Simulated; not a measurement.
# Ionisation of Ar: one atom, several choices of exchange strength α

Aim: the ionisation energy of Ar ([Ar]) to Ar⁺ ([Ne] 3s2 3p5) for each choice of exchange strength α, and which comes nearest the tabulated value.

The numbers are computed with a radial shooting solver on a logarithmic mesh, Libxc functionals (non-relativistic Kohn-Sham, spin-unpolarised, spherical densities, point nucleus), except any that are marked as measured or tabulated.

### 1 The system

- element: argon (Z = 18)
- charge: 0
- electrons: 18
- configuration: [Ar]
- ion: Ar⁺, [Ne] 3s2 3p5
- choices: α = 0.561; α = 0.608; α = 0.667; α = 0.767; α = 0.834; α = 0.915; α = 0.944; α = 0.99

Outer shells as boxes (Hund's rule):

Ar
```
[Ne] core
3s [↑↓]
3p [↑↓][↑↓][↑↓]
```

Ar⁺
```
[Ne] core
3s [↑↓]
3p [↑↓][↑↓][↑ ]
```

### 2 α = 0.561: Ar

The run's settings:

```text
Z 18
configuration [Ar]
relativity non-relativistic
functional xalpha 0.561
spin unpolarised
nucleus point
```

### 3 α = 0.561: Ar⁺

The run's settings:

```text
Z 18
configuration [Ne] 3s2 3p5
relativity non-relativistic
functional xalpha 0.561
spin unpolarised
nucleus point
```

### 4 α = 0.608: Ar

The run's settings:

```text
Z 18
configuration [Ar]
relativity non-relativistic
functional xalpha 0.608
spin unpolarised
nucleus point
```

### 5 α = 0.608: Ar⁺

The run's settings:

```text
Z 18
configuration [Ne] 3s2 3p5
relativity non-relativistic
functional xalpha 0.608
spin unpolarised
nucleus point
```

### 6 α = 0.667: Ar

The run's settings:

```text
Z 18
configuration [Ar]
relativity non-relativistic
functional xalpha 0.667
spin unpolarised
nucleus point
```

### 7 α = 0.667: Ar⁺

The run's settings:

```text
Z 18
configuration [Ne] 3s2 3p5
relativity non-relativistic
functional xalpha 0.667
spin unpolarised
nucleus point
```

### 8 α = 0.767: Ar

The run's settings:

```text
Z 18
configuration [Ar]
relativity non-relativistic
functional xalpha 0.767
spin unpolarised
nucleus point
```

### 9 α = 0.767: Ar⁺

The run's settings:

```text
Z 18
configuration [Ne] 3s2 3p5
relativity non-relativistic
functional xalpha 0.767
spin unpolarised
nucleus point
```

### 10 α = 0.834: Ar

The run's settings:

```text
Z 18
configuration [Ar]
relativity non-relativistic
functional xalpha 0.834
spin unpolarised
nucleus point
```

### 11 α = 0.834: Ar⁺

The run's settings:

```text
Z 18
configuration [Ne] 3s2 3p5
relativity non-relativistic
functional xalpha 0.834
spin unpolarised
nucleus point
```

### 12 α = 0.915: Ar

The run's settings:

```text
Z 18
configuration [Ar]
relativity non-relativistic
functional xalpha 0.915
spin unpolarised
nucleus point
```

### 13 α = 0.915: Ar⁺

The run's settings:

```text
Z 18
configuration [Ne] 3s2 3p5
relativity non-relativistic
functional xalpha 0.915
spin unpolarised
nucleus point
```

### 14 α = 0.944: Ar

The run's settings:

```text
Z 18
configuration [Ar]
relativity non-relativistic
functional xalpha 0.944
spin unpolarised
nucleus point
```

### 15 α = 0.944: Ar⁺

The run's settings:

```text
Z 18
configuration [Ne] 3s2 3p5
relativity non-relativistic
functional xalpha 0.944
spin unpolarised
nucleus point
```

### 16 α = 0.99: Ar

The run's settings:

```text
Z 18
configuration [Ar]
relativity non-relativistic
functional xalpha 0.99
spin unpolarised
nucleus point
```

### 17 α = 0.99: Ar⁺

The run's settings:

```text
Z 18
configuration [Ne] 3s2 3p5
relativity non-relativistic
functional xalpha 0.99
spin unpolarised
nucleus point
```

**Question.** What will these runs give? Wanted: for each run, exchange strength α; E(Ar); Δ-SCF; −ε(HOMO); <r> HOMO; error.

As calculated:

| exchange strength α | E(Ar) (hartree) | Δ-SCF (eV) | −ε(HOMO) (eV) | <r> HOMO (bohr) | error (eV) |
| --- | --- | --- | --- | --- | --- |
| α = 0.561 | -520.13130 | 13.306 | 7.772 | 1.725 | -2.45 |
| α = 0.608 | -522.07823 | 13.956 | 8.346 | 1.705 | -1.80 |
| α = 0.667 | -524.53131 | 14.792 | 9.087 | 1.682 | -0.97 |
| α = 0.767 | -528.71212 | 16.257 | 10.399 | 1.643 | +0.50 |
| α = 0.834 | -531.52943 | 17.273 | 11.316 | 1.619 | +1.51 |
| α = 0.915 | -534.95273 | 18.536 | 12.464 | 1.591 | +2.78 |
| α = 0.944 | -536.18296 | 18.997 | 12.886 | 1.582 | +3.24 |
| α = 0.99 | -538.13931 | 19.740 | 13.565 | 1.567 | +3.98 |

In words: The NIST Atomic Spectra Database lists 15.760 eV (measured). The smallest miss is that of α = 0.767 (+0.50 eV), the largest that of α = 0.99 (+3.98 eV). The ionisation energies span 6.43 eV, the total energies of Ar 490 eV: most of the change in the total cancels in the difference. α = 2/3 is LDA exchange; there is no correlation term. The tabulated value is met near α = 0.73. Spin polarisation and multiplet splitting are left out, so open shells lie too high by an amount that depends on their filling.

**Sources of the measured values.**

From NIST Atomic Spectra Database: ionisation energy of Ar 15.7596 eV.

Time and hardware: 16 timed runs behind this needed 0.06 to 0.07 s of wall time each (median 0.06 s), on one thread (processor not recorded).
